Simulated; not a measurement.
# LiNd: what a guessed cell relaxes into, part 2 of 2

The task: take a trial cell of LiNd to zero force and stress.

DFT PBE, scalar-relativistic, plane waves, PAW; 4f electrons in the core of a trivalent norm-conserving potential. Earlier steps stand in the parts before.

**4. Full relaxation**

The end of the coarse run is made exact in the group found at a tolerance of 0.06 Å and reduced to its primitive cell.

The input, input.yaml:

```yaml
crystal:
  lattice:
    - [3.8003874012, 0.0, 0.0]
    - [0.0, 3.8003874012, 0.0]
    - [0.0, 0.0, 3.8003874012]
  atoms:
    - { symbol: Li, position: [0.5, 0.5, 0.5] }
    - { symbol: Nd, position: [0.0, 0.0, 0.0] }
basis:
  ecutwfc: 660
kpoints:
  mp_grid: { grid: [14, 14, 14] }
hamiltonian:
  xc: pbe
  pseudopotentials:
    kind: paw
    paw: { Nd: "pseudopotentials/pbe/nc/lanthanide_3plus/Nd.nc.paw" }
scf:
  occupations: { method: gaussian, width: 0.1 }
output:
  forces: true
  stress: true
  eigenvalues: true
  write_density: true
  write_potential: true
  elf: true
  volumetric_format: npy
relax:
  adjacent_minimum: "off"
  f_tol: 0.01
  max_steps: 80
  cell: { stress_tol: 0.05 }
```

Run with:

```
$ dft run input.yaml --threads 1 --pin off --max-ram 2560MiB --backend cpu --events-out ev --progress --plain --runs-dir out
```

The program printed, cut to the lines that bear on the results:

```text
Warning: RAYON_NUM_THREADS=1 ignored (pool sized by the plan → 1); use --threads N
Nd: read from a norm-conserving record beside PAW files; such a site has no one-centre terms, and under a hybrid no exact exchange with its core (scaled_semilocal), whatever hamiltonian.pseudopotentials.frozen_core_exchange says
[...]
Pseudopotentials: kind: paw
Pseudopotential: Li, paw, valence charge 3, recommended cutoff 420 eV (normal), Li.paw
Pseudopotential: Nd, nc, valence charge 11, recommended cutoff 653.07327 eV (normal), <dir>
Functional definition: PBE
[...]
Crystal: 2 atoms, lattice volume = 54.889 Å³
Basis set: ecut = 660 eV, 2103 PW (Γ), exchange–correlation on 64×64×64 points (8 copies of the dense FFT grid, shifted against one another)
Bands: 11, of which v1, the nominal top of the filled ones, is band 7 counted from 1 (6 counted from 0)
Symmetry: 48 space group operations
[...]
--- Stress (GPa, compression-positive) ---
        0.016528      -0.000000      -0.000000
       -0.000000       0.016528       0.000000
       -0.000000       0.000000       0.016528
  P = ⅓ Tr σ = 0.0165 GPa (0.165 kbar)
--- Band table (eV; the first three rows and the last of 120) ---
  k-point 0: bands = ["-38.5830", "-31.2097", "-12.1045", "-12.1045", "-12.1045", "3.2942", "6.6873", "6.6873", "10.9614", "10.9614", "10.9614"]
[...]
--- Relaxed structure (2 steps of the walk, 2 accepted, 1 SCFs on fresh bases) ---
  F+E_penalty+E_count = -1244.39180903 eV   max|allowed force component| = 6.015e-30 eV/Å   (the final SCF, on the basis selected at the relaxed cell)
  cell:  # Å, volume = 55.5664 Å³
    - [3.81596257126989, 8.024708101613482e-36, -1.1234591342258874e-34]
    - [8.024708101613482e-36, 3.81596257126989, -1.6049416203226965e-35]
    - [-1.1234591342258874e-34, -1.6049416203226965e-35, 3.81596257126989]
  atoms:
    - { symbol: Li, position: [0.49999999999999994, 0.49999999999999994, 0.49999999999999994] }
    - { symbol: Nd, position: [1.9003950200370783e-35, 3.959156291743913e-37, 5.27887505565855e-37] }
```

Wall time 24 s (1 thread of Arm Neoverse V1, shared host); peak memory 0.41 GiB.

The steps of the relaxation:

```csv
step,energy from step 1 (eV/cell),largest force component (eV/Å),pressure (GPa),volume (Å³)
1,0.0000,0.0000,0.33,54.89
2,-0.0007,0.0000,0.02,55.57
3,-0.0007,0.0000,0.02,55.57
```

Step 1 is the start. Step 3 repeats the geometry before it on a plane-wave basis chosen anew for that cell, so its energy need not be comparable with the rows above.

|  | before | after | change |
| --- | --- | --- | --- |
| a (Å) | 3.800 | 3.816 | +0.4 % |
| b (Å) | 3.800 | 3.816 | +0.4 % |
| c (Å) | 3.800 | 3.816 | +0.4 % |
| volume (Å³/atom) | 27.44 | 27.78 | +1.2 % |
| shortest distance (Å) | 3.291 | 3.305 | +0.4 % |
| space group (0.01 Å) | Pm-3m | Pm-3m | same |

Forces and stress were held to the start's 48 operations: a distortion of lower symmetry was not tested.

Density in a lattice plane of the grid's cell (edges 3.82 and 3.82 Å, at 0.000 of the third edge), which holds Nd.

Values in e/Å³, 12 rows by 12 columns:
```
1.02 1.69 1.85 0.71 0.21 0.09 0.08 0.09 0.21 0.71 1.85 1.69
1.99 1.85 1.14 0.39 0.15 0.09 0.08 0.09 0.15 0.39 1.14 1.85
0.89 0.71 0.39 0.18 0.10 0.08 0.08 0.08 0.10 0.18 0.39 0.71
0.24 0.21 0.15 0.10 0.08 0.08 0.08 0.08 0.08 0.10 0.15 0.21
0.10 0.09 0.09 0.08 0.08 0.08 0.08 0.08 0.08 0.08 0.09 0.09
0.08 0.08 0.08 0.08 0.08 0.08 0.08 0.08 0.08 0.08 0.08 0.08
0.10 0.09 0.09 0.08 0.08 0.08 0.08 0.08 0.08 0.08 0.09 0.09
0.24 0.21 0.15 0.10 0.08 0.08 0.08 0.08 0.08 0.10 0.15 0.21
0.89 0.71 0.39 0.18 0.10 0.08 0.08 0.08 0.10 0.18 0.39 0.71
1.99 1.85 1.14 0.39 0.15 0.09 0.08 0.09 0.15 0.39 1.14 1.85
1.02 1.69 1.85 0.71 0.21 0.09 0.08 0.09 0.21 0.71 1.85 1.69
0.22 1.02 1.99 0.89 0.24 0.10 0.08 0.10 0.24 0.89 1.99 1.02
```
Columns run along the first of these edges and rows up along the second, over one cell in 12 and 12 even steps from the bottom left corner. Atoms in the plane (fractional): Nd at (0.00, 0.00).

ELF in the same plane.

Ten even steps from ' ' (0.03) to '@' (0.86):
```
    ==##@@@@%%++::..  ......  ..::++%%@@@@##==  
==++##@@@@@@##==::..............::==##@@@@@@##++
@@@@@@@@@@%%++--......::::::......--++%%@@@@@@@@
@@@@@@@@%%**--::....::------::....::--**%%@@@@@@
%%%%##**++--......::--======--::......--++**##%%
====----::......::--==++**++==--::......::----==
..............::--++**######**++--::............
      ......::==++**####%%####**++==::......    
........::--==++**##%%%%%%%%%%##**++==--::......
......::::--==++**##%%%%%%%%%%##**++==--::::....
........::--==++**##%%%%%%%%%%##**++==--::......
      ......::==++**####%%####**++==::......    
..............::--++**######**++--::............
====----::......::--==++**++==--::......::----==
%%%%##**++--......::--======--::......--++**##%%
@@@@@@@@%%**--::....::------::....::--**%%@@@@@@
@@@@@@@@@@%%++--......::::::......--++%%@@@@@@@@
==++##@@@@@@##==::..............::==##@@@@@@##++
    ==##@@@@%%++::..  ......  ..::++%%@@@@##==  
    ::**@@@@%%++::..  ......  ..::++%%@@@@**::  
```
Columns run along the first of these edges and rows up along the second, over one cell in 24 and 20 even steps from the bottom left corner. Atoms in the plane (fractional): Nd at (0.00, 0.00).

Both are smooth fields of the valence electrons: close to the nuclei they are not physical.

Outside the cores ELF peaks at 0.75 between the atoms, 1.7 Å from Li.

**5. Changed: mp_grid.grid [5, 5, 5], ecutwfc left out**

Changes to input.yaml since step 4:

```diff
@@ -8,6 +8,4 @@
     - { symbol: Nd, position: [0.0, 0.0, 0.0] }
-basis:
-  ecutwfc: 660
 kpoints:
-  mp_grid: { grid: [14, 14, 14] }
+  mp_grid: { grid: [5, 5, 5] }
 hamiltonian:
@@ -21,8 +19,4 @@
   forces: true
+  eigenvalues: true
   stress: true
-  eigenvalues: true
-  write_density: true
-  write_potential: true
-  elf: true
-  volumetric_format: npy
 relax:
```

Run with:

```
$ dft run input.yaml --threads 1 --pin off --max-ram 2560MiB --backend cpu --events-out ev --progress --plain --runs-dir out
```

The program printed, cut to the lines that bear on the results:

```text
Warning: RAYON_NUM_THREADS=1 ignored (pool sized by the plan → 1); use --threads N
[...]
Nd: read from a norm-conserving record beside PAW files; such a site has no one-centre terms, and under a hybrid no exact exchange with its core (scaled_semilocal), whatever hamiltonian.pseudopotentials.frozen_core_exchange says
[...]
[... 4 set-up lines as earlier in the session ...]
[...]
Crystal: 2 atoms, lattice volume = 54.889 Å³
Basis set: ecut = 653.07327 eV, 2103 PW (Γ), exchange–correlation on 64×64×64 points (8 copies of the dense FFT grid, shifted against one another)
Bands: 11, of which v1, the nominal top of the filled ones, is band 7 counted from 1 (6 counted from 0)
[... 1 set-up line as earlier in the session ...]
[...]
  atom   2  Nd    -0.00000000     0.00000000     0.00000000
[...]
--- Stress (GPa, compression-positive) ---
        0.013099       0.000000      -0.000000
        0.000000       0.013099       0.000000
       -0.000000       0.000000       0.013099
  P = ⅓ Tr σ = 0.0131 GPa (0.131 kbar)
--- Band table (eV; the first three rows and the last of 10) ---
  k-point 0: bands = ["-38.7481", "-31.4065", "-12.3051", "-12.3051", "-12.3051", "3.1580", "6.5469", "6.5469", "10.7380", "10.7380", "10.7380"]
[...]
--- Relaxed structure (2 steps of the walk, 2 accepted, 1 SCFs on fresh bases) ---
  F+E_penalty+E_count = -1244.38416673 eV   max|allowed force component| = 6.492e-31 eV/Å   (the final SCF, on the basis selected at the relaxed cell)
  cell:  # Å, volume = 56.4968 Å³
    - [3.837143592219275, 1.6049416203226965e-35, 0.0]
    - [1.6049416203226965e-35, 3.837143592219275, -6.419766481290786e-35]
    - [0.0, -6.419766481290786e-35, 3.837143592219275]
  atoms:
    - { symbol: Li, position: [0.5, 0.5, 0.5] }
    - { symbol: Nd, position: [6.756960071242946e-35, -1.3197187639146377e-36, -1.0557750111317103e-36] }
```

Run time: 2.6 s. Hardware: 1 thread of Arm Neoverse V1, shared host; peak memory 0.27 GiB.

```tsv
run	ending	energy change	pressure (GPa)	gap (eV)	force (eV/Å)	cycles	time
step 4	converged	0	0.0	0.00	0.00	-	24 s
variant	converged	+3.8 meV/atom	0.0	0.00	0.00	-	2.6 s
```

Changing the k-point mesh and cutoff moves the energy by +3.8 meV/atom, and the final volume goes from 55.57 to 56.50 Å³. More than one kind of setting changed, and this run alone doesn't tell their shares apart. These settings are too coarse to quote as the system's properties.

**6. Summary of results**

What follows sums up all 2 parts. Changes of volume or cell count from the first structure of part 1.

| quantity | value |
| --- | --- |
| symmetry at the end (tolerance 0.05 Å) | space group Pm-3m (No. 221) |
| conventional cell | a = 3.816 Å, b = 3.816 Å, c = 3.816 Å, α = 90.00°, β = 90.00°, γ = 90.00° |
| volume | 27.78 Å³/atom |
| energy over the elements | +0.15 eV/atom |
| gap on the mesh | none (metal) |

The space group Pm-3m (No. 221) is kept, and the volume per atom grows by 36.9 % from the first guess. With a positive formation energy it can't be a ground state. No finished test with a distortion of lower symmetry is shown, so the end may be a saddle point. The runs treat Nd without spin-orbit coupling. The lanthanide's 4f electrons sit in the core of its potential, so it is trivalent by construction and shows no f bands or moments.

